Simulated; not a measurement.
# CH4BF2N: one molecule under many settings, part 2 of 2

Gaussian basis; the settings change from run to run. The steps go on from the part before.

## (7) r2SCAN0/def2-mTZVPP

Options: density fitting with cc-pVTZ-jkfit, a point charge of 0.50 e beside it.

Contents of in.yaml:

```yaml
crystal:
  periodic: [false, false, false]
  atoms:
    - {symbol: B, position_ang: [-0.009858, 1.106140, -0.450973]}
    - {symbol: C, position_ang: [0.398259, -0.379334, -0.079436]}
    - {symbol: N, position_ang: [-0.230787, -1.139273, 0.772592]}
    - {symbol: F, position_ang: [1.350986, -1.019706, -0.704481]}
    - {symbol: F, position_ang: [1.035064, 1.820133, -1.025409]}
    - {symbol: H, position_ang: [-0.517400, 1.600754, 0.545557]}
    - {symbol: H, position_ang: [-0.920647, 0.816302, -1.240434]}
    - {symbol: H, position_ang: [-0.963228, -0.720929, 1.323613]}
    - {symbol: H, position_ang: [-0.054091, -2.130289, 0.841870]}
basis:
  gaussian: {orbitals: def2-mTZVPP, fitting: {mean_field: cc-pVTZ-jkfit}, point_charges: [{charge: 0.50, position_ang: [4.141, 0.929, 0.605]}]}
hamiltonian: {xc: {name: r2SCAN0}}
```

The run is started by

```
dft run in.yaml --threads 2 --pin off --events-out ev --progress --plain --max-ram 4352MiB
```

The log of the run (excerpt; [...] marks lines left out):

```text
Functional definition: r2SCAN0
  name "r2SCAN0"
  cite "Bursch, Neugebauer, Ehlert & Grimme, J. Chem. Phys. 156, 134105 (2022) doi:10.1063/5.0086040"
  cite "Furness, Kaplan, Ning, Perdew & Sun, J. Phys. Chem. Lett. 11, 8208 (2020) doi:10.1021/acs.jpclett.0c02405"
  cite "Furness, Kaplan, Ning, Perdew & Sun, J. Phys. Chem. Lett. 11, 9248 (2020) doi:10.1021/acs.jpclett.0c03077"
  parent r2scan
[...]
515 factors; integrals over basis functions are off by at most 2.1e-1 eV
[...]
mean field -8701.05931193 eV, -319.7580319236 hartree, gradient 4.4e-5 eV, S^2 0.000000; 0 other end points of the search recorded, 0 dependent functions left out
reference -8701.05932046 eV, -319.7580322372 hartree; 20, 20 occupied and 110, 110 virtual orbitals, 515 factors
Total energy: -8701.05932046 eV, -319.7580322372 hartree
```

Wall time 2.9 s (2 threads of Arm Neoverse V1, shared host).

## (8) B2GP-PLYP/cc-pVTZ

This run has unrestricted orbitals, density fitting with cc-pVTZ-jkfit.

Changes to in.yaml since step 7:

```diff
@@ -13,3 +13,5 @@
 basis:
-  gaussian: {orbitals: def2-mTZVPP, fitting: {mean_field: cc-pVTZ-jkfit}, point_charges: [{charge: 0.50, position_ang: [4.141, 0.929, 0.605]}]}
-hamiltonian: {xc: {name: r2SCAN0}}
+  gaussian: {orbitals: cc-pVTZ, fitting: {mean_field: cc-pVTZ-jkfit}}
+magnetization: {spin_polarized: true, initial_magnetization: 0}
+hamiltonian: {xc: {name: B2GP-PLYP}}
+output: {forces: true}
```

Same command.

The log of the run (excerpt; [...] marks lines left out):

```text
Functional definition: B2GP-PLYP
  name "B2GP-PLYP"
  cite "Karton, Tarnopolsky, Lamère, Schatz & Martin, J. Phys. Chem. A 112, 12868 (2008) doi:10.1021/jp801805p"
  cite "Becke, Phys. Rev. A 38, 3098 (1988) doi:10.1103/PhysRevA.38.3098"
  cite "Lee, Yang & Parr, Phys. Rev. B 37, 785 (1988) doi:10.1103/PhysRevB.37.785"
[...]
515 factors; integrals over basis functions are off by at most 8.3e-1 eV
[...]
mean field -8687.89998131 eV, -319.2744354430 hartree, gradient 2.9e-6 eV, S^2 0.000000; 0 other end points of the search recorded, 0 dependent functions left out
5 core orbitals not correlated: weight in the atoms' cores, before any rotation towards them, 1.000 or more for the frozen orbitals, at most 0.000 for the correlated occupied ones
reference -8687.90008393 eV, -319.2744392142 hartree; 15, 15 occupied and 186, 186 virtual orbitals, 515 factors
second order -30.35126587 eV of doubles, -0.00000000 eV of singles
[...]
Total energy: -8698.82653964 eV, -319.6759790554 hartree
Atom 0 at    -0.009858     1.106140    -0.450973 Å, force    -0.403424     0.243018    -0.080370 eV/Å
Atom 1 at     0.398259    -0.379334    -0.079436 Å, force     0.083286    -0.169192     0.147364 eV/Å
Atom 2 at    -0.230787    -1.139273     0.772592 Å, force    -0.099112    -0.053315     0.084265 eV/Å
Atom 3 at     1.350986    -1.019706    -0.704481 Å, force     0.030248    -0.044542    -0.058693 eV/Å
Atom 4 at     1.035064     1.820133    -1.025409 Å, force     0.031916    -0.028024     0.031365 eV/Å
Atom 5 at    -0.517400     1.600754     0.545557 Å, force     0.115694    -0.091542    -0.109797 eV/Å
Atom 6 at    -0.920647     0.816302    -1.240434 Å, force     0.145265     0.052505     0.083628 eV/Å
Atom 7 at    -0.963228    -0.720929     1.323613 Å, force     0.094195    -0.051303    -0.083184 eV/Å
Atom 8 at    -0.054091    -2.130289     0.841870 Å, force     0.001932     0.142395    -0.014579 eV/Å
Dipole moment:    -0.332246    -1.225211     0.727999 e Å
```

Wall time 20 s (2 threads of Arm Neoverse V1, shared host); peak memory 0.9 GiB.

Largest force 0.478 eV/Å, dipole 7.03 D, ⟨S²⟩ 0.000.

## (9) B3LYP/def2-mTZVPP

Options: multiplicity 3, atoms shaken by 0.08 Å, relativity set to none, the search for lower states set to light.

Contents of in.yaml:

```yaml
crystal:
  periodic: [false, false, false]
  atoms:
    - {symbol: B, position_ang: [-0.076423, 1.064645, -0.412094]}
    - {symbol: C, position_ang: [0.597737, -0.497820, -0.023272]}
    - {symbol: N, position_ang: [-0.303228, -1.115929, 0.779839]}
    - {symbol: F, position_ang: [1.411720, -1.059085, -0.749307]}
    - {symbol: F, position_ang: [1.051425, 1.808147, -0.972895]}
    - {symbol: H, position_ang: [-0.463726, 1.572492, 0.629503]}
    - {symbol: H, position_ang: [-0.930536, 0.916256, -1.203448]}
    - {symbol: H, position_ang: [-0.817213, -0.724353, 1.359692]}
    - {symbol: H, position_ang: [-0.145519, -2.180909, 0.748638]}
basis:
  gaussian: {orbitals: def2-mTZVPP}
magnetization: {spin_polarized: true, initial_magnetization: 2}
hamiltonian: {xc: {name: B3LYP}, pseudopotentials: {relativity: none}}
scf: {lower_state_search: light}
output: {forces: true}
```

Launched as before.

The log of the run (excerpt; [...] marks lines left out):

```text
Functional definition: B3LYP
  name "B3LYP"
  cite "Stephens, Devlin, Chabalowski & Frisch, J. Phys. Chem. 98, 11623 (1994) doi:10.1021/j100096a001"
  cite "Becke, Phys. Rev. A 38, 3098 (1988) doi:10.1103/PhysRevA.38.3098"
  cite "Lee, Yang & Parr, Phys. Rev. B 37, 785 (1988) doi:10.1103/PhysRevB.37.785"
  cite "Vosko, Wilk & Nusair, Can. J. Phys. 58, 1200 (1980) doi:10.1139/p80-159"
[...]
1048 factors; their error is unknown
[...]
mean field -8700.95909942 eV, -319.7543491817 hartree, gradient 1.6e-5 eV, S^2 2.006338; 2 other end points of the search recorded, 0 dependent functions left out
[...]
reference -8700.95932939 eV, -319.7543576331 hartree; 21, 19 occupied and 109, 111 virtual orbitals, 1048 factors
Total energy: -8700.95932939 eV, -319.7543576331 hartree
Atom 0 at    -0.076423     1.064645    -0.412094 Å, force     1.112841     2.824970    -1.699198 eV/Å
Atom 1 at     0.597737    -0.497820    -0.023272 Å, force    -2.431263     4.500343     4.246873 eV/Å
Atom 2 at    -0.303228    -1.115929     0.779839 Å, force     6.127371    -8.820252    -6.951798 eV/Å
Atom 3 at     1.411720    -1.059085    -0.749307 Å, force     3.099092    -2.811324    -3.480123 eV/Å
Atom 4 at     1.051425     1.808147    -0.972895 Å, force    -1.463877    -1.380744     0.981061 eV/Å
Atom 5 at    -0.463726     1.572492     0.629503 Å, force     0.564047    -0.704977     0.392297 eV/Å
Atom 6 at    -0.930536     0.916256    -1.203448 Å, force    -0.353705    -0.443538    -0.730451 eV/Å
Atom 7 at    -0.817213    -0.724353     1.359692 Å, force    -5.676970     4.522676     6.745010 eV/Å
Atom 8 at    -0.145519    -2.180909     0.748638 Å, force    -0.977535     2.312846     0.496331 eV/Å
Dipole moment:    -0.273707    -0.747898     0.452701 e Å
```

Run time: 6 s. Hardware: 2 threads of Arm Neoverse V1, shared host; peak memory 0.34 GiB.

Largest force 12.793 eV/Å, dipole 4.40 D, ⟨S²⟩ 2.006.

## (10) PBE0/def2-mTZVPP

Options: D3(BJ) dispersion.

Contents of in.yaml:

```yaml
crystal:
  periodic: [false, false, false]
  atoms:
    - {symbol: B, position_ang: [-0.009858, 1.106140, -0.450973]}
    - {symbol: C, position_ang: [0.398259, -0.379334, -0.079436]}
    - {symbol: N, position_ang: [-0.230787, -1.139273, 0.772592]}
    - {symbol: F, position_ang: [1.350986, -1.019706, -0.704481]}
    - {symbol: F, position_ang: [1.035064, 1.820133, -1.025409]}
    - {symbol: H, position_ang: [-0.517400, 1.600754, 0.545557]}
    - {symbol: H, position_ang: [-0.920647, 0.816302, -1.240434]}
    - {symbol: H, position_ang: [-0.963228, -0.720929, 1.323613]}
    - {symbol: H, position_ang: [-0.054091, -2.130289, 0.841870]}
basis:
  gaussian: {orbitals: def2-mTZVPP}
hamiltonian: {xc: {name: PBE0}, dispersion: d3bj}
output: {forces: true}
```

The command is unchanged.

The log of the run (excerpt; [...] marks lines left out):

```text
Functional definition: PBE0
  name "PBE0"
  cite "Adamo & Barone, J. Chem. Phys. 110, 6158 (1999) doi:10.1063/1.478522"
  cite "Perdew, Burke & Ernzerhof, Phys. Rev. Lett. 77, 3865 (1996) doi:10.1103/PhysRevLett.77.3865"
  parent pbe
[...]
1070 factors; their error is unknown
[...]
mean field -8696.99107299 eV, -319.6085269000 hartree, gradient 3.5e-5 eV, S^2 0.000000; 0 other end points of the search recorded, 0 dependent functions left out
[...]
reference -8696.99110101 eV, -319.6085279299 hartree; 20, 20 occupied and 110, 110 virtual orbitals, 1070 factors
Total energy: -8697.10663994 eV, -319.6127739072 hartree
Atom 0 at    -0.009858     1.106140    -0.450973 Å, force    -0.061679     0.001135     0.012495 eV/Å
Atom 1 at     0.398259    -0.379334    -0.079436 Å, force    -0.076348     0.110345     0.025367 eV/Å
Atom 2 at    -0.230787    -1.139273     0.772592 Å, force    -0.005043     0.014938     0.016631 eV/Å
Atom 3 at     1.350986    -1.019706    -0.704481 Å, force     0.121251    -0.084704    -0.084083 eV/Å
Atom 4 at     1.035064     1.820133    -1.025409 Å, force     0.019354     0.007670    -0.003243 eV/Å
Atom 5 at    -0.517400     1.600754     0.545557 Å, force     0.013305    -0.015454    -0.012303 eV/Å
Atom 6 at    -0.920647     0.816302    -1.240434 Å, force     0.021272     0.003532     0.008980 eV/Å
Atom 7 at    -0.963228    -0.720929     1.323613 Å, force    -0.041493     0.015515     0.029439 eV/Å
Atom 8 at    -0.054091    -2.130289     0.841870 Å, force     0.009382    -0.052976     0.006716 eV/Å
Dipole moment:    -0.371252    -1.194160     0.716334 e Å
```

Run time: 2.7 s. Hardware: 2 threads of Arm Neoverse V1, shared host; peak memory 0.26 GiB.

Largest force 0.170 eV/Å, dipole 6.92 D.

## (11) All runs side by side

```tsv
level	charge	multiplicity	geometry	functions	energy (eV)	time
rPW86-PBE/STO-3G	-1	2	relaxed	29	-8591.510	2.8 s
wB97X-V/aug-cc-pVTZ	0	1	relaxed	322	-8703.339	25 s
wB97X/cc-pVTZ-DK	0	3	relaxed, point charge	206	-8705.568	61 s
PBE0/def2-TZVPD	-1	2	relaxed, point charge	227	-8702.056	8 s
B3LYP/6-31G*	1	2	shaken	83	-8691.071	3.3 s
r2SCAN0/def2-mTZVPP	0	1	relaxed, point charge	130	-8701.059	2.9 s
B2GP-PLYP/cc-pVTZ	0	1	relaxed	206	-8698.827	20 s
B3LYP/def2-mTZVPP	0	3	shaken	130	-8700.959	6 s
PBE0/def2-mTZVPP	0	1	relaxed	130	-8697.107	2.7 s
```

## (12) Summary of results

What follows sums up all 2 parts.

```
                                         quantity                    value
                                             runs                        9
                                         quickest  PBE0/def2-mTZVPP, 2.7 s
                                          slowest   wB97X/cc-pVTZ-DK, 61 s
spread of total energies, same state and geometry                   6.2 eV
                  dipole, same state and geometry           6.92 to 7.03 D
```

**Reading.** wB97X/cc-pVTZ-DK took 23 times as long as PBE0/def2-mTZVPP. The jobs differ in tasks and options as well as level. Total energies at one charge and spin differ by 6 eV between levels, so only differences within one level mean anything. At the PBE0-D4/def2-TZVP geometry and in the same state, runs without warnings or point charges leave forces up to 0.52 eV/Å (wB97X-V/aug-cc-pVTZ). At that geometry and state the dipole changes by 2 % between the lowest and highest value.
